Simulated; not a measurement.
# FeNH (singlet): RPA-PBE over a scan of the distance Fe1–N2, def2-SVP

Aim: run FeNH (singlet) with these functionals over a scan of the distance Fe1–N2, and hold them against the top wave-function level at the same points.

Program: an electronic-structure code, Gaussian basis. Level of theory: def2-SVP, all electrons in the functionals, frozen cores in the correlation of double hybrids and RPA. These are calculated values, not measurements.

To be run: RPA-PBE, at 1.227 Å; 1.380 Å; 1.554 Å; 1.720 Å; 1.889 Å; 2.185 Å; 2.521 Å; 2.893 Å; 3.484 Å; 4.199 Å; 5.181 Å.

45 further runs of the same task are left out: 12 for a known fault of the program, 1 for a mislabelled method, 26 that didn't finish, 6 set aside as unsound or not needed.

## Step 1: The geometry

The geometry derives from a PBE0/def2-TZVP stationary point (not a proven minimum). One bond is set to the value named and the two fragments are kept rigid.

3 atoms, charge 0, spin multiplicity 1.

Atoms are counted from 1 here; the program's logs count them from 0.

Bond lengths: Fe1–N2 1.554 Å, N2–H3 1.019 Å. Angles: Fe1–N2–H3 180.0°.

No dispersion term is added.

The geometry shown and the zero of energy belong to the point 1.554 Å. The yardstick, UCCSD(T), and other wave-function levels (R restricted, U unrestricted, valence and pair active spaces) come from earlier runs.

## Step 2: RPA-PBE, 1.227 Å

in.yaml

```yaml
crystal:
  periodic: [false, false, false]
  atoms:
    - {symbol: Fe, position_ang: [0.000000, 0.000000, 1.157733]}
    - {symbol: N, position_ang: [0.000000, 0.000000, -0.069267]}
    - {symbol: H, position_ang: [0.000000, 0.000000, -1.088465]}
basis:
  gaussian: {orbitals: def2-SVP}
magnetization: {spin_polarized: true, initial_magnetization: 0}
hamiltonian: {xc: {name: PBE}}
correlation: {method: rpa, electrons: outside_noble_gas}
```

The run is started by

```sh
> dft run in.yaml --threads 1 --pin off --events-out ev --progress --plain --max-ram 2393MiB
```

The program printed:

```text
Functional definition: PBE
  name "PBE"
  cite "Perdew, Burke & Ernzerhof, Phys. Rev. Lett. 77, 3865 (1996) doi:10.1103/PhysRevLett.77.3865"
  parent pbe
  parameter kappa = 0.804
  parameter beta = 0.06672455060314922
  exchange = pbe_x(kappa = kappa, mu = beta*pi^2/3)
  correlation = pbe_c(beta = beta)
530 factors; integrals over basis functions are off by at most 1.3e-3 eV
mean field evaluation 1: about -35860.3991 eV, gradient 5.2e1 eV
mean field evaluation 2: about -35860.3998 eV, gradient 5.2e1 eV
mean field evaluation 4: about -35819.4075 eV, gradient 1.3e2 eV
mean field evaluation 8: about -35870.9685 eV, gradient 1.2e0 eV
mean field evaluation 16: about -35870.9751 eV, gradient 7.9e-5 eV
mean field evaluation 32: about -35871.1888 eV, gradient 2.9e-2 eV
mean field evaluation 64: about -35869.4831 eV, gradient 2.3e0 eV
mean field evaluation 96: about -35870.5275 eV, gradient 4.7e-6 eV
mean field evaluation 128: about -35869.2898 eV, gradient 1.5e1 eV
mean field evaluation 160: about -35871.1618 eV, gradient 1.6e0 eV
mean field evaluation 192: about -35863.8234 eV, gradient 1.3e1 eV
mean field evaluation 224: about -35871.0931 eV, gradient 2.0e-1 eV
mean field evaluation 256: about -35837.3667 eV, gradient 1.8e1 eV
mean field -35871.18879741 eV, -1318.2418739397 hartree, gradient 1.4e-6 eV, S^2 0.791429; 16 other end points of the search recorded, 0 dependent functions left out
10 core orbitals not correlated: weight in the atoms' cores, before any rotation towards them, 0.990 or more for the frozen orbitals, at most 0.008 for the correlated occupied ones
reference -35828.90986802 eV, -1316.6881519423 hartree; 7, 7 occupied and 33, 33 virtual orbitals, 530 factors
Total energy: -35847.08653773 eV, -1317.3561322335 hartree
```

It took 10 s on 1 thread of Intel Xeon 6975P-C, shared host.

From the report: ⟨S²⟩ of the determinant 0.791 (pure singlet: 0.00). The determinant is far from a pure spin state, so its energy mixes those of several spin states (harmless only where they are near-degenerate, as at dissociation).

## Step 3: RPA-PBE, 1.380 Å

in.yaml

```yaml
crystal:
  periodic: [false, false, false]
  atoms:
    - {symbol: Fe, position_ang: [0.000000, 0.000000, 1.259733]}
    - {symbol: N, position_ang: [0.000000, 0.000000, -0.120267]}
    - {symbol: H, position_ang: [0.000000, 0.000000, -1.139465]}
basis:
  gaussian: {orbitals: def2-SVP}
magnetization: {spin_polarized: true, initial_magnetization: 0}
hamiltonian: {xc: {name: PBE}}
correlation: {method: rpa, electrons: outside_noble_gas}
```

The command is unchanged.

The program printed:

```text
Functional definition: PBE
  name "PBE"
  cite "Perdew, Burke & Ernzerhof, Phys. Rev. Lett. 77, 3865 (1996) doi:10.1103/PhysRevLett.77.3865"
  parent pbe
  parameter kappa = 0.804
  parameter beta = 0.06672455060314922
  exchange = pbe_x(kappa = kappa, mu = beta*pi^2/3)
  correlation = pbe_c(beta = beta)
530 factors; integrals over basis functions are off by at most 1.3e-3 eV
mean field evaluation 1: about -35865.0431 eV, gradient 4.9e1 eV
mean field evaluation 2: about -35865.0424 eV, gradient 4.9e1 eV
mean field evaluation 4: about -35789.8279 eV, gradient 1.6e2 eV
mean field evaluation 8: about -35874.6295 eV, gradient 5.0e-3 eV
mean field evaluation 16: about -35874.7534 eV, gradient 1.6e0 eV
mean field evaluation 32: about -35875.0348 eV, gradient 1.6e-3 eV
mean field evaluation 64: about -35875.1750 eV, gradient 1.0e0 eV
mean field evaluation 96: about -35874.5548 eV, gradient 8.8e0 eV
mean field evaluation 128: about -35868.0872 eV, gradient 1.3e0 eV
mean field evaluation 160: about -35871.1976 eV, gradient 1.2e1 eV
mean field evaluation 192: about -35875.0053 eV, gradient 2.1e0 eV
mean field evaluation 224: about -35872.9203 eV, gradient 1.1e1 eV
mean field evaluation 256: about -35873.8285 eV, gradient 5.7e0 eV
mean field evaluation 288: about -35874.8829 eV, gradient 2.8e0 eV
mean field evaluation 320: about -35798.8637 eV, gradient 1.0e2 eV
mean field -35875.18748843 eV, -1318.3888231245 hartree, gradient 8.0e-6 eV, S^2 1.172038; 20 other end points of the search recorded, 0 dependent functions left out
10 core orbitals not correlated: weight in the atoms' cores, before any rotation towards them, 0.996 or more for the frozen orbitals, at most 0.002 for the correlated occupied ones
reference -35832.76940956 eV, -1316.8299874779 hartree; 7, 7 occupied and 33, 33 virtual orbitals, 530 factors
Total energy: -35851.40738597 eV, -1317.5149204776 hartree
```

Run time: 13 s. Hardware: 1 thread of Intel Xeon 6975P-C, shared host.

From the report: ⟨S²⟩ of the determinant 1.172 (pure singlet: 0.00). The determinant is far from a pure spin state, so its energy mixes those of several spin states (harmless only where they are near-degenerate, as at dissociation).

## Step 4: RPA-PBE, 1.554 Å

in.yaml

```yaml
crystal:
  periodic: [false, false, false]
  atoms:
    - {symbol: Fe, position_ang: [0.000000, 0.000000, 1.375554]}
    - {symbol: N, position_ang: [0.000000, 0.000000, -0.178178]}
    - {symbol: H, position_ang: [0.000000, 0.000000, -1.197376]}
basis:
  gaussian: {orbitals: def2-SVP}
magnetization: {spin_polarized: true, initial_magnetization: 0}
hamiltonian: {xc: {name: PBE}}
correlation: {method: rpa, electrons: outside_noble_gas}
```

Launched as before.

The program printed:

```text
Functional definition: PBE
  name "PBE"
  cite "Perdew, Burke & Ernzerhof, Phys. Rev. Lett. 77, 3865 (1996) doi:10.1103/PhysRevLett.77.3865"
  parent pbe
  parameter kappa = 0.804
  parameter beta = 0.06672455060314922
  exchange = pbe_x(kappa = kappa, mu = beta*pi^2/3)
  correlation = pbe_c(beta = beta)
530 factors; integrals over basis functions are off by at most 7.6e-4 eV
mean field evaluation 1: about -35866.7368 eV, gradient 4.6e1 eV
mean field evaluation 2: about -35866.7365 eV, gradient 4.6e1 eV
mean field evaluation 4: about -35784.2892 eV, gradient 1.5e2 eV
mean field evaluation 8: about -35875.5039 eV, gradient 1.5e-2 eV
mean field evaluation 16: about -35876.1295 eV, gradient 7.7e0 eV
mean field evaluation 32: about -35826.2838 eV, gradient 1.2e2 eV
mean field evaluation 64: about -35876.0843 eV, gradient 1.0e0 eV
mean field evaluation 96: about -35875.5034 eV, gradient 1.5e-2 eV
mean field evaluation 128: about -35872.7832 eV, gradient 2.9e-6 eV
mean field evaluation 160: about -35872.7832 eV, gradient 7.8e-7 eV
mean field evaluation 192: about -35876.4278 eV, gradient 9.1e-2 eV
mean field evaluation 224: about -35874.6459 eV, gradient 9.3e0 eV
mean field evaluation 256: about -35876.4166 eV, gradient 1.3e0 eV
mean field evaluation 288: about -35876.0391 eV, gradient 3.2e0 eV
mean field evaluation 320: about -35876.2364 eV, gradient 1.5e-1 eV
mean field -35876.42722093 eV, -1318.4343824533 hartree, gradient 1.7e-6 eV, S^2 1.407571; 21 other end points of the search recorded, 0 dependent functions left out
10 core orbitals not correlated: weight in the atoms' cores, before any rotation towards them, 0.999 or more for the frozen orbitals, at most 0.001 for the correlated occupied ones
reference -35833.78363847 eV, -1316.8672597030 hartree; 7, 7 occupied and 33, 33 virtual orbitals, 530 factors
Total energy: -35853.03337308 eV, -1317.5746744019 hartree
```

Wall time 14 s (1 thread of Intel Xeon 6975P-C, shared host).

From the report: ⟨S²⟩ of the determinant 1.408 (pure singlet: 0.00). The determinant is far from a pure spin state, so its energy mixes those of several spin states (harmless only where they are near-degenerate, as at dissociation).

## Step 5: RPA-PBE, 1.720 Å

in.yaml

```yaml
crystal:
  periodic: [false, false, false]
  atoms:
    - {symbol: Fe, position_ang: [0.000000, 0.000000, -1.486399]}
    - {symbol: N, position_ang: [0.000000, 0.000000, 0.233601]}
    - {symbol: H, position_ang: [0.000000, 0.000000, 1.252799]}
basis:
  gaussian: {orbitals: def2-SVP}
magnetization: {spin_polarized: true, initial_magnetization: 0}
hamiltonian: {xc: {name: PBE}}
correlation: {method: rpa, electrons: outside_noble_gas}
```

Launched as before.

The program printed:

```text
Functional definition: PBE
  name "PBE"
  cite "Perdew, Burke & Ernzerhof, Phys. Rev. Lett. 77, 3865 (1996) doi:10.1103/PhysRevLett.77.3865"
  parent pbe
  parameter kappa = 0.804
  parameter beta = 0.06672455060314922
  exchange = pbe_x(kappa = kappa, mu = beta*pi^2/3)
  correlation = pbe_c(beta = beta)
530 factors; integrals over basis functions are off by at most 7.9e-4 eV
mean field evaluation 1: about -35866.4243 eV, gradient 4.5e1 eV
mean field evaluation 2: about -35866.4235 eV, gradient 4.5e1 eV
mean field evaluation 4: about -35760.7880 eV, gradient 1.6e2 eV
mean field evaluation 8: about -35874.9200 eV, gradient 4.2e-2 eV
mean field evaluation 16: about -35875.9213 eV, gradient 6.3e0 eV
mean field evaluation 32: about -35830.1658 eV, gradient 8.7e1 eV
mean field evaluation 64: about -35874.8521 eV, gradient 1.8e0 eV
mean field evaluation 96: about -35874.8662 eV, gradient 4.5e0 eV
mean field evaluation 128: about -35871.2834 eV, gradient 6.1e0 eV
mean field evaluation 160: about -35873.4429 eV, gradient 6.3e-7 eV
mean field evaluation 192: about -35875.7543 eV, gradient 7.4e0 eV
mean field evaluation 224: about -35874.7789 eV, gradient 1.2e1 eV
mean field evaluation 256: about -35876.1270 eV, gradient 7.4e-2 eV
mean field evaluation 288: about -35875.1275 eV, gradient 6.6e0 eV
mean field evaluation 320: about -35875.5255 eV, gradient 2.5e0 eV
mean field evaluation 352: about -35805.4692 eV, gradient 1.0e2 eV
mean field evaluation 384: about -35876.0809 eV, gradient 1.2e0 eV
mean field -35876.12717459 eV, -1318.4233559538 hartree, gradient 1.9e-6 eV, S^2 1.693674; 23 other end points of the search recorded, 0 dependent functions left out
10 core orbitals not correlated: weight in the atoms' cores, before any rotation towards them, 1.000 or more for the frozen orbitals, at most 0.000 for the correlated occupied ones
reference -35834.11903637 eV, -1316.8795853484 hartree; 7, 7 occupied and 33, 33 virtual orbitals, 530 factors
Total energy: -35853.09606147 eV, -1317.5769781576 hartree
```

Run time: 16 s. Hardware: 1 thread of Intel Xeon 6975P-C, shared host.

From the report: ⟨S²⟩ of the determinant 1.694 (pure singlet: 0.00). The determinant is far from a pure spin state, so its energy mixes those of several spin states (harmless only where they are near-degenerate, as at dissociation).

From 1.554 Å: -1.4 kcal/mol.

## Step 6: RPA-PBE, 1.889 Å

in.yaml

```yaml
crystal:
  periodic: [false, false, false]
  atoms:
    - {symbol: Fe, position_ang: [0.000000, 0.000000, 1.599066]}
    - {symbol: N, position_ang: [0.000000, 0.000000, -0.289934]}
    - {symbol: H, position_ang: [0.000000, 0.000000, -1.309132]}
basis:
  gaussian: {orbitals: def2-SVP}
magnetization: {spin_polarized: true, initial_magnetization: 0}
hamiltonian: {xc: {name: PBE}}
correlation: {method: rpa, electrons: outside_noble_gas}
```

Launched as before.

The program printed:

```text
Functional definition: PBE
  name "PBE"
  cite "Perdew, Burke & Ernzerhof, Phys. Rev. Lett. 77, 3865 (1996) doi:10.1103/PhysRevLett.77.3865"
  parent pbe
  parameter kappa = 0.804
  parameter beta = 0.06672455060314922
  exchange = pbe_x(kappa = kappa, mu = beta*pi^2/3)
  correlation = pbe_c(beta = beta)
530 factors; integrals over basis functions are off by at most 8.3e-4 eV
mean field evaluation 1: about -35865.0947 eV, gradient 4.5e1 eV
mean field evaluation 2: about -35865.0945 eV, gradient 4.5e1 eV
mean field evaluation 4: about -35835.2632 eV, gradient 1.1e2 eV
mean field evaluation 8: about -35873.8305 eV, gradient 2.6e-2 eV
mean field evaluation 16: about -35874.0558 eV, gradient 1.3e0 eV
mean field evaluation 32: about -35875.4442 eV, gradient 1.4e-4 eV
mean field evaluation 64: about -35842.0921 eV, gradient 9.1e1 eV
mean field evaluation 96: about -35875.0137 eV, gradient 8.2e0 eV
mean field evaluation 128: about -35874.7008 eV, gradient 3.2e-3 eV
mean field evaluation 160: about -35874.0721 eV, gradient 9.1e-1 eV
mean field evaluation 192: about -35868.6319 eV, gradient 2.1e1 eV
mean field evaluation 224: about -35875.4408 eV, gradient 1.3e-1 eV
mean field evaluation 256: about -35874.7144 eV, gradient 7.8e0 eV
mean field evaluation 288: about -35871.3857 eV, gradient 1.5e1 eV
mean field evaluation 320: about -35873.8528 eV, gradient 8.9e0 eV
mean field evaluation 352: about -35873.5006 eV, gradient 6.2e0 eV
mean field evaluation 384: about -35874.6484 eV, gradient 6.0e0 eV
mean field evaluation 416: about -35875.3439 eV, gradient 8.8e-1 eV
mean field evaluation 448: about -35875.2676 eV, gradient 2.2e0 eV
mean field -35875.44420481 eV, -1318.3982572772 hartree, gradient 3.0e-6 eV, S^2 2.229892; 24 other end points of the search recorded, 0 dependent functions left out
10 core orbitals not correlated: weight in the atoms' cores, before any rotation towards them, 1.000 or more for the frozen orbitals, at most 0.000 for the correlated occupied ones
reference -35835.26815664 eV, -1316.9218147394 hartree; 7, 7 occupied and 33, 33 virtual orbitals, 530 factors
Total energy: -35852.78740389 eV, -1317.5656352007 hartree
```

It took 19 s on 1 thread of Intel Xeon 6975P-C, shared host.

From the report: ⟨S²⟩ of the determinant 2.230 (pure singlet: 0.00). The determinant is far from a pure spin state, so its energy mixes those of several spin states (harmless only where they are near-degenerate, as at dissociation).

From 1.554 Å: +5.7 kcal/mol.

## Step 7: RPA-PBE, 2.185 Å

in.yaml

```yaml
crystal:
  periodic: [false, false, false]
  atoms:
    - {symbol: Fe, position_ang: [0.000000, 0.000000, 1.796399]}
    - {symbol: N, position_ang: [0.000000, 0.000000, -0.388601]}
    - {symbol: H, position_ang: [0.000000, 0.000000, -1.407799]}
basis:
  gaussian: {orbitals: def2-SVP}
magnetization: {spin_polarized: true, initial_magnetization: 0}
hamiltonian: {xc: {name: PBE}}
correlation: {method: rpa, electrons: outside_noble_gas}
```

Same command.

The program printed:

```text
Functional definition: PBE
  name "PBE"
  cite "Perdew, Burke & Ernzerhof, Phys. Rev. Lett. 77, 3865 (1996) doi:10.1103/PhysRevLett.77.3865"
  parent pbe
  parameter kappa = 0.804
  parameter beta = 0.06672455060314922
  exchange = pbe_x(kappa = kappa, mu = beta*pi^2/3)
  correlation = pbe_c(beta = beta)
530 factors; integrals over basis functions are off by at most 8.5e-4 eV
mean field evaluation 1: about -35861.4665 eV, gradient 4.8e1 eV
mean field evaluation 2: about -35861.4678 eV, gradient 4.8e1 eV
mean field evaluation 4: about -35663.0506 eV, gradient 1.5e2 eV
mean field evaluation 8: about -35871.7132 eV, gradient 4.6e0 eV
mean field evaluation 16: about -35871.9972 eV, gradient 6.6e0 eV
mean field evaluation 32: about -35874.2821 eV, gradient 1.9e-6 eV
mean field evaluation 64: about -35874.2257 eV, gradient 7.4e-1 eV
mean field evaluation 96: about -35868.6878 eV, gradient 1.2e1 eV
mean field evaluation 128: about -35871.9933 eV, gradient 2.5e0 eV
mean field evaluation 160: about -35873.8444 eV, gradient 1.9e-2 eV
mean field evaluation 192: about -35871.6922 eV, gradient 1.8e0 eV
mean field evaluation 224: about -35873.8801 eV, gradient 1.4e0 eV
mean field evaluation 256: about -35873.1800 eV, gradient 1.2e0 eV
mean field evaluation 288: about -35874.2818 eV, gradient 1.3e-1 eV
mean field evaluation 320: about -35874.1550 eV, gradient 3.1e0 eV
mean field evaluation 352: about -35873.7384 eV, gradient 6.8e0 eV
mean field evaluation 384: about -35874.0205 eV, gradient 2.5e0 eV
mean field evaluation 416: about -35874.2593 eV, gradient 2.3e-1 eV
mean field evaluation 448: about -35847.6043 eV, gradient 3.1e1 eV
mean field -35874.28209151 eV, -1318.3555504012 hartree, gradient 2.0e-6 eV, S^2 2.726822; 21 other end points of the search recorded, 0 dependent functions left out
10 core orbitals not correlated: weight in the atoms' cores, before any rotation towards them, 1.000 or more for the frozen orbitals, at most 0.000 for the correlated occupied ones
reference -35836.24657978 eV, -1316.9577711265 hartree; 7, 7 occupied and 33, 33 virtual orbitals, 530 factors
Total energy: -35852.07629154 eV, -1317.5395023038 hartree
```

Wall time 18 s (1 thread of Intel Xeon 6975P-C, shared host).

From the report: ⟨S²⟩ of the determinant 2.727 (pure singlet: 0.00). The determinant is far from a pure spin state, so its energy mixes those of several spin states (harmless only where they are near-degenerate, as at dissociation).

From 1.554 Å: +22.1 kcal/mol.

## Step 8: RPA-PBE, 2.521 Å

in.yaml

```yaml
crystal:
  periodic: [false, false, false]
  atoms:
    - {symbol: Fe, position_ang: [0.000000, 0.000000, 2.020399]}
    - {symbol: N, position_ang: [0.000000, 0.000000, -0.500601]}
    - {symbol: H, position_ang: [0.000000, 0.000000, -1.519799]}
basis:
  gaussian: {orbitals: def2-SVP}
magnetization: {spin_polarized: true, initial_magnetization: 0}
hamiltonian: {xc: {name: PBE}}
correlation: {method: rpa, electrons: outside_noble_gas}
```

Launched as before.

The program printed:

```text
Functional definition: PBE
  name "PBE"
  cite "Perdew, Burke & Ernzerhof, Phys. Rev. Lett. 77, 3865 (1996) doi:10.1103/PhysRevLett.77.3865"
  parent pbe
  parameter kappa = 0.804
  parameter beta = 0.06672455060314922
  exchange = pbe_x(kappa = kappa, mu = beta*pi^2/3)
  correlation = pbe_c(beta = beta)
532 factors; integrals over basis functions are off by at most 8.6e-4 eV
mean field evaluation 1: about -35855.5633 eV, gradient 5.4e1 eV
mean field evaluation 2: about -35855.5633 eV, gradient 5.4e1 eV
mean field evaluation 4: about -35741.3398 eV, gradient 1.4e2 eV
mean field evaluation 8: about -35869.7759 eV, gradient 5.1e0 eV
mean field evaluation 16: about -35870.0346 eV, gradient 1.1e1 eV
mean field evaluation 32: about -35873.3353 eV, gradient 4.4e-3 eV
mean field evaluation 64: about -35873.1774 eV, gradient 8.1e-1 eV
mean field evaluation 96: about -35873.3230 eV, gradient 1.1e-1 eV
mean field evaluation 128: about -35871.3747 eV, gradient 5.1e0 eV
mean field evaluation 160: about -35872.8682 eV, gradient 3.6e0 eV
mean field evaluation 192: about -35872.3218 eV, gradient 4.6e-2 eV
mean field evaluation 224: about -35873.1156 eV, gradient 2.0e0 eV
mean field evaluation 256: about -35873.2788 eV, gradient 3.6e-1 eV
mean field evaluation 288: about -35873.3353 eV, gradient 3.1e-2 eV
mean field evaluation 320: about -35872.7745 eV, gradient 1.8e0 eV
mean field evaluation 352: about -35873.3314 eV, gradient 5.4e-2 eV
mean field evaluation 384: about -35873.3121 eV, gradient 2.3e-1 eV
mean field evaluation 416: about -35873.3276 eV, gradient 2.6e-1 eV
mean field evaluation 448: about -35871.3053 eV, gradient 5.3e0 eV
mean field evaluation 480: about -35873.3205 eV, gradient 5.8e-1 eV
mean field evaluation 512: about -35873.3299 eV, gradient 6.9e-1 eV
mean field evaluation 544: about -35849.4194 eV, gradient 4.5e1 eV
mean field evaluation 576: about -35869.5678 eV, gradient 4.1e0 eV
mean field -35873.33533665 eV, -1318.3207578020 hartree, gradient 2.0e-8 eV, S^2 2.899484; 26 other end points of the search recorded, 0 dependent functions left out
10 core orbitals not correlated: weight in the atoms' cores, before any rotation towards them, 1.000 or more for the frozen orbitals, at most 0.000 for the correlated occupied ones
reference -35836.41137574 eV, -1316.9638272665 hartree; 7, 7 occupied and 33, 33 virtual orbitals, 532 factors
Total energy: -35851.43327205 eV, -1317.5158717736 hartree
```

Run time: 26 s. Hardware: 1 thread of Intel Xeon 6975P-C, shared host.

From the report: ⟨S²⟩ of the determinant 2.899 (pure singlet: 0.00). The determinant is far from a pure spin state, so its energy mixes those of several spin states (harmless only where they are near-degenerate, as at dissociation).

From 1.554 Å: +36.9 kcal/mol.

(Continued in part 2 of 2.)
